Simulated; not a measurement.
Wanted: the native input for a run.

| Quantity | Value |
| --- | --- |
| Task | single point |
| Functional | PBEsol |
| Potentials or basis | built-in PAW |
| Cutoff | 420 eV (not typed: the program's choice for these potentials) |
| k mesh | 9 × 9 × 9 |
| Occupations | fermi-dirac, width 0.05 eV |
| Spin | collinear spin, ferromagnetic start |
| Starting moments | [0.0, 3.0, 0.0, 0.0] μB |

CrAuS2:

```xyz
4
Lattice="1.7706 1.0223 7.1080 -1.7706 1.0223 7.1080 0.0000 -2.0445 7.1080" Properties=species:S:1:pos:R:3 pbc="T T T"
Au    0.0091   -0.0337   -0.0590
Cr    0.0116    0.0273   10.6688
S    -0.0040   -0.0212    2.3210
S     0.0058    0.0310   19.0444
```

The cell comes from a database or a generator and needn't be the stable form of this composition.

The cell isn't the ideal one: atoms moved at random, drawn with an rms of 0.05 Å.

The input as run:

input.yaml

```yaml
crystal:
  lattice:
    - [1.77062086, 1.0222684302, 7.1080330971]
    - [-1.77062086, 1.0222684302, 7.1080330971]
    - [0.0, -2.0445368603, 7.1080330971]
  atoms:
    - { symbol: Au, position: [-0.005685, -0.010846, 0.008229] }
    - { symbol: Cr, position: [0.508054, 0.501493, 0.491397], spin: 3.0 }
    - { symbol: S, position: [0.104266, 0.106497, 0.115774] }
    - { symbol: S, position: [0.89979, 0.896507, 0.882979] }
hamiltonian:
  xc: pbesol
  pseudopotentials: { kind: paw }
magnetization:
  spin_polarized: true
kpoints:
  mp_grid: { grid: [9, 9, 9] }
scf:
  occupations: { method: fermi_dirac, width: 0.05 }
output:
  forces: true
  stress: true
  eigenvalues: true
```

Potentials or basis: built-in PAW.

Command:

```bash
$ dft run input.yaml --threads 2 --pin off --max-ram 5632MiB --backend cpu --events-out ev --progress --plain --runs-dir out
```

It gave:

```
Pressure               : -3.4 GPa
Largest force          : 1.376 eV/Å
Band gap on the k mesh : 0.49 eV, indirect (least direct gap 1.06 eV)
Net moment             : 3.00 μB per cell
Absolute moment        : 3.26 μB per cell
Site moments           : Au -0.00; Cr +2.63; S -0.04 μB
```

Caveat: odd divisions of the mesh miss points on the zone boundary, where band edges often lie, so the gap on the mesh can be too wide; spin-orbit coupling is left out, which moves the levels of the heavy elements; a cell with one magnetic atom can't hold antiferromagnetic order, which such compounds often take; the PAW data sets come from PBE, with cores solved anew for the run's functional, which leaves a small shift of forces and pressure.

Run time: 92 s on 2 threads of AMD EPYC 7R43 64-Core Processor (Zen 3), on a shared host, peak memory 1.4 GiB.
